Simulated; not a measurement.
# N₂ on a Rh(100) slab cut from the Fm-3m phase: a probe moved over the surface at fixed height, part 2 of 2

How does the energy of N₂ on a Rh(100) slab cut from the Fm-3m phase (12 atoms of substrate and one adsorbate in a 2 × 2 cell) change over two coordinates at once? A grid of runs gives the map.

DFT PBE+D3(BJ), scalar-relativistic, plane waves, PAW. Earlier steps stand in the parts before.

## Step 7: Point (0/6, 3/6) of the map's two axes

Contents of input.yaml:

```yaml
crystal:
  lattice:
    - [5.3647949778, 0.0, 0.0]
    - [0.0, 5.3647949778, 0.0]
    - [0.0, 0.0, 22.4873114942]
  atoms:
    - { symbol: Rh, position: [0.25, 0.25, 0.1778780892] }
    - { symbol: Rh, position: [0.25, 0.75, 0.1778780892] }
    - { symbol: Rh, position: [0.75, 0.25, 0.1778780892] }
    - { symbol: Rh, position: [0.75, 0.75, 0.1778780892] }
    - { symbol: Rh, position: [0.0, 0.0, 0.2598716237] }
    - { symbol: Rh, position: [0.0, 0.5, 0.2598716237] }
    - { symbol: Rh, position: [0.5, 0.0, 0.2598716237] }
    - { symbol: Rh, position: [0.5, 0.5, 0.2598716237] }
    - { symbol: Rh, position: [0.25, 0.25, 0.3418510699] }
    - { symbol: Rh, position: [0.25, 0.75, 0.3418510699] }
    - { symbol: Rh, position: [0.75, 0.25, 0.3418510699] }
    - { symbol: Rh, position: [0.75, 0.75, 0.3418510699] }
    - { symbol: "N", position: [0.25, 0.5, 0.5063883024] }
    - { symbol: "N", position: [0.25, 0.5, 0.555304777] }
basis:
  ecutwfc: 420
kpoints:
  mp_grid: { grid: [5, 5, 1] }
hamiltonian:
  xc: pbe
  dispersion: d3bj
scf:
  occupations: { method: gaussian, width: 0.1 }
output:
  forces: true
  eigenvalues: true
efield:
  axis: 3
  dipole_correction: true
  ramp_width: 0.04
```

The run is started by

```
dft run input.yaml --threads 2 --pin off --max-ram 6144MiB --backend cpu --events-out ev --progress --plain --runs-dir out
```

Log, cut to the lines that bear on the results:

```text
[...]
SCF converged after 11 iterations
Free energy (F): -77599.185747 eV
[...]
E sigma→0 (E₀):  -77599.135436 eV
Entropy (-TS):   -0.100621 eV (-7.187 meV/atom)
Fermi energy:    2.401744 eV
Dipole field:    D = 0.002330 V/Å  (p = 0.008335 e·Å, saw-weighted, corrected)
Work function:   Φ+ = 4.8869 eV   Φ− = 4.9393 eV
Levels:          The Fermi level and band energies are counted from a zero that moves with the ramp; work functions are not
[...]
--- Forces (eV/Å), atoms counted from 1 ---
  atom   1  Rh     0.00000000     0.00076268     0.01818349
  atom   2  Rh     0.00000000    -0.00076268     0.01818349
  atom   3  Rh     0.00000000    -0.00301167     0.01866379
  atom   4  Rh     0.00000000     0.00301167     0.01866379
  atom   5  Rh     0.00407555     0.00000000    -0.00247194
  atom   6  Rh    -0.00373325     0.00000000    -0.00338891
  atom   7  Rh    -0.00407555     0.00000000    -0.00247194
  atom   8  Rh     0.00373325     0.00000000    -0.00338891
[...]
--- Band table (eV; the first three rows and the last of 9) ---
[...]
```

Wall time 31 s (2 threads of Intel Xeon Platinum 8259CL at 2.50GHz (Skylake/Cascade Lake), shared host); peak memory 1.4 GiB.

From the log: work function 4.89 eV (top face), 4.94 eV (bottom face); dipole along +c 0.008 e·Å per cell.

## Step 8: Point (2/6, 3/6) of the map's two axes

input.yaml, as its differences from that of step 7:

```diff
@@ -18,4 +18,4 @@
     - { symbol: Rh, position: [0.75, 0.75, 0.3418510699] }
-    - { symbol: "N", position: [0.25, 0.5, 0.5063883024] }
-    - { symbol: "N", position: [0.25, 0.5, 0.555304777] }
+    - { symbol: "N", position: [0.4166666667, 0.5, 0.5063883024] }
+    - { symbol: "N", position: [0.4166666667, 0.5, 0.555304777] }
 basis:
```

The run is started by

```
dft run input.yaml --threads 2 --pin off --max-ram 6144MiB --backend cpu --events-out ev --progress --plain --runs-dir out
```

Log, cut to the lines that bear on the results:

```text
[...]
SCF converged after 11 iterations
Free energy (F): -77599.184108 eV
[...]
E sigma→0 (E₀):  -77599.133767 eV
Entropy (-TS):   -0.100682 eV (-7.192 meV/atom)
Fermi energy:    2.397134 eV
Dipole field:    D = 0.001840 V/Å  (p = 0.006581 e·Å, saw-weighted, corrected)
Work function:   Φ+ = 4.8981 eV   Φ− = 4.9395 eV
Levels:          The Fermi level and band energies are counted from a zero that moves with the ramp; work functions are not
[...]
--- Forces (eV/Å), atoms counted from 1 ---
  atom   1  Rh    -0.00079543    -0.00016399     0.01831398
  atom   2  Rh    -0.00079543     0.00016399     0.01831398
  atom   3  Rh     0.00111485    -0.00204874     0.01858062
  atom   4  Rh     0.00111485     0.00204874     0.01858062
  atom   5  Rh     0.00286242     0.00000000    -0.00086507
  atom   6  Rh    -0.00187520     0.00000000    -0.00526063
  atom   7  Rh    -0.00112764     0.00000000    -0.00501757
  atom   8  Rh     0.00180254     0.00000000    -0.00006872
[...]
--- Band table (eV; the first three rows and the last of 9) ---
[...]
```

Wall time 33 s (2 threads of Intel Xeon Platinum 8259CL at 2.50GHz (Skylake/Cascade Lake), shared host); peak memory 1.4 GiB.

This gives work function 4.90 eV (top face), 4.94 eV (bottom face); dipole along +c 0.007 e·Å per cell.

## Step 9: Grid point (1/6, 1/6) of the map's two axes

input.yaml, as its differences from that of step 8:

```diff
@@ -18,4 +18,4 @@
     - { symbol: Rh, position: [0.75, 0.75, 0.3418510699] }
-    - { symbol: "N", position: [0.4166666667, 0.5, 0.5063883024] }
-    - { symbol: "N", position: [0.4166666667, 0.5, 0.555304777] }
+    - { symbol: "N", position: [0.3333333333, 0.3333333333, 0.5063883024] }
+    - { symbol: "N", position: [0.3333333333, 0.3333333333, 0.555304777] }
 basis:
```

The run is started by

```
dft run input.yaml --threads 2 --pin off --max-ram 6144MiB --backend cpu --events-out ev --progress --plain --runs-dir out
```

Log, cut to the lines that bear on the results:

```text
Warning: RAYON_NUM_THREADS=2 ignored (pool sized by the plan → 2); use --threads N
[...]
Pseudopotentials: kind: paw
Pseudopotential: Rh, paw, valence charge 17, recommended cutoff 420 eV (normal), Rh.paw
Pseudopotential: N, paw, valence charge 5, recommended cutoff 420 eV (normal), N.paw
Functional definition: PBE
[...]
Crystal: 14 atoms, lattice volume = 647.208 Å³
Basis set: ecut = 420 eV, 12603 PW (Γ), exchange–correlation on 72×72×320 points (8 copies of the dense FFT grid, shifted against one another)
Bands: 129, of which v1, the nominal top of the filled ones, is band 107 counted from 1 (106 counted from 0)
Symmetry: 2 space group operations
Space group: Cm (ITA 8), of the structure as read, at distance tolerance 8.6e-5 Å
k-points: 9 of 25 (time reversal used)
[...]
SCF converged after 11 iterations
Free energy (F): -77599.187655 eV
[...]
E sigma→0 (E₀):  -77599.137383 eV
Entropy (-TS):   -0.100544 eV (-7.182 meV/atom)
Fermi energy:    2.404963 eV
Dipole field:    D = 0.002679 V/Å  (p = 0.009581 e·Å, saw-weighted, corrected)
Work function:   Φ+ = 4.8790 eV   Φ− = 4.9393 eV
Levels:          The Fermi level and band energies are counted from a zero that moves with the ramp; work functions are not
[...]
--- Forces (eV/Å), atoms counted from 1 ---
  atom   1  Rh     0.00042376     0.00042376     0.02016436
  atom   2  Rh    -0.00112819    -0.00006893     0.01676910
  atom   3  Rh    -0.00006893    -0.00112819     0.01676910
  atom   4  Rh     0.00163856     0.00163856     0.02033585
  atom   5  Rh     0.00256521     0.00256521    -0.00203463
  atom   6  Rh    -0.00150069    -0.00106224    -0.00400042
  atom   7  Rh    -0.00106224    -0.00150069    -0.00400042
  atom   8  Rh     0.00201771     0.00201771    -0.00292446
[...]
--- Band table (eV; the first three rows and the last of 9) ---
[...]
```

It took 30 s on 2 threads of Intel Xeon Platinum 8259CL at 2.50GHz (Skylake/Cascade Lake), shared host; peak memory 1.4 GiB.

From the log: work function 4.88 eV (top face), 4.94 eV (bottom face); dipole along +c 0.010 e·Å per cell.

## Step 10: Grid point (3/6, 3/6) of the map's two axes

input.yaml, as its differences from that of step 9:

```diff
@@ -18,4 +18,4 @@
     - { symbol: Rh, position: [0.75, 0.75, 0.3418510699] }
-    - { symbol: "N", position: [0.3333333333, 0.3333333333, 0.5063883024] }
-    - { symbol: "N", position: [0.3333333333, 0.3333333333, 0.555304777] }
+    - { symbol: "N", position: [0.5, 0.5, 0.5063883024] }
+    - { symbol: "N", position: [0.5, 0.5, 0.555304777] }
 basis:
```

The run is started by

```
dft run input.yaml --threads 2 --pin off --max-ram 6144MiB --backend cpu --events-out ev --progress --plain --runs-dir out
```

Log, cut to the lines that bear on the results:

```text
[...]
SCF converged after 11 iterations
Free energy (F): -77599.183560 eV
[...]
E sigma→0 (E₀):  -77599.133209 eV
Entropy (-TS):   -0.100702 eV (-7.193 meV/atom)
Fermi energy:    2.395581 eV
Dipole field:    D = 0.001662 V/Å  (p = 0.005943 e·Å, saw-weighted, corrected)
Work function:   Φ+ = 4.9020 eV   Φ− = 4.9393 eV
Levels:          The Fermi level and band energies are counted from a zero that moves with the ramp; work functions are not
[...]
--- Forces (eV/Å), atoms counted from 1 ---
  atom   1  Rh    -0.00110101    -0.00110101     0.01845586
  atom   2  Rh    -0.00110101     0.00110101     0.01845586
  atom   3  Rh     0.00110101    -0.00110101     0.01845586
  atom   4  Rh     0.00110101     0.00110101     0.01845586
  atom   5  Rh     0.00000000     0.00000000    -0.00080653
  atom   6  Rh     0.00000000     0.00000000    -0.00539736
  atom   7  Rh     0.00000000     0.00000000    -0.00539736
  atom   8  Rh     0.00000000     0.00000000     0.00054798
[...]
--- Band table (eV; the first three rows and the last of 6) ---
[...]
```

Wall time 23 s (2 threads of Intel Xeon Platinum 8259CL at 2.50GHz (Skylake/Cascade Lake), shared host); peak memory 1.3 GiB.

From the log: work function 4.90 eV (top face), 4.94 eV (bottom face); dipole along +c 0.006 e·Å per cell.

## Step 11: The map

10 points were computed, 26 more follow by symmetry. Energies in meV, from the lowest computed point:

| position of N13 along the second surface vector, from above Rh9 ↓, position of N13 along the first surface vector, from above Rh9 → | 0/6 | 1/6 | 2/6 | 3/6 | 4/6 | 5/6 |
| --- | --- | --- | --- | --- | --- | --- |
| 5/6 | 0.89 | 1.70 | 3.34 | 4.16 | 3.34 | 1.70 |
| 4/6 | 2.70 | 3.34 | 4.61 | 5.25 | 4.61 | 3.34 |
| 3/6 | 3.61 | 4.16 | 5.25 | 5.80 | 5.25 | 4.16 |
| 2/6 | 2.70 | 3.34 | 4.61 | 5.25 | 4.61 | 3.34 |
| 1/6 | 0.89 | 1.70 | 3.34 | 4.16 | 3.34 | 1.70 |
| 0/6 | 0.00 | 0.89 | 2.70 | 3.61 | 2.70 | 0.89 |

Energy (meV) at eleven even steps along the easiest path on the interpolated surface, from (0/6, 0/6) of the map's two axes: 0.00, 0.32, 1.17, 2.26, 3.18, 3.61, 3.28, 2.41, 1.32, 0.41, 0.00.

## Step 12: What came out

What follows sums up all 2 parts.

| quantity | value |
| --- | --- |
| lowest point | the top site over a surface Rh atom, (0/6, 0/6) of the map's two axes |
| highest computed point | (3/6, 3/6) of the map's two axes, 5.80 meV above the lowest |
| time for all points | 5.1 min on 2 threads, shared host |

The lowest computed point is at the top site over a surface Rh atom, (0/6, 0/6) of the map's two axes. The grid shows no other well, apart from its symmetry copies. The highest computed point, a fourfold hollow over a second-layer Rh atom, (3/6, 3/6) of the map's two axes, lies 5.80 meV above the lowest. On the interpolated surface the easiest way out of the lowest well to its copy in the next cell or period passes a barrier of about 3.6 meV. The host is rigid and the atom is kept to this plane, so wells and barriers of the map are not those of diffusion.
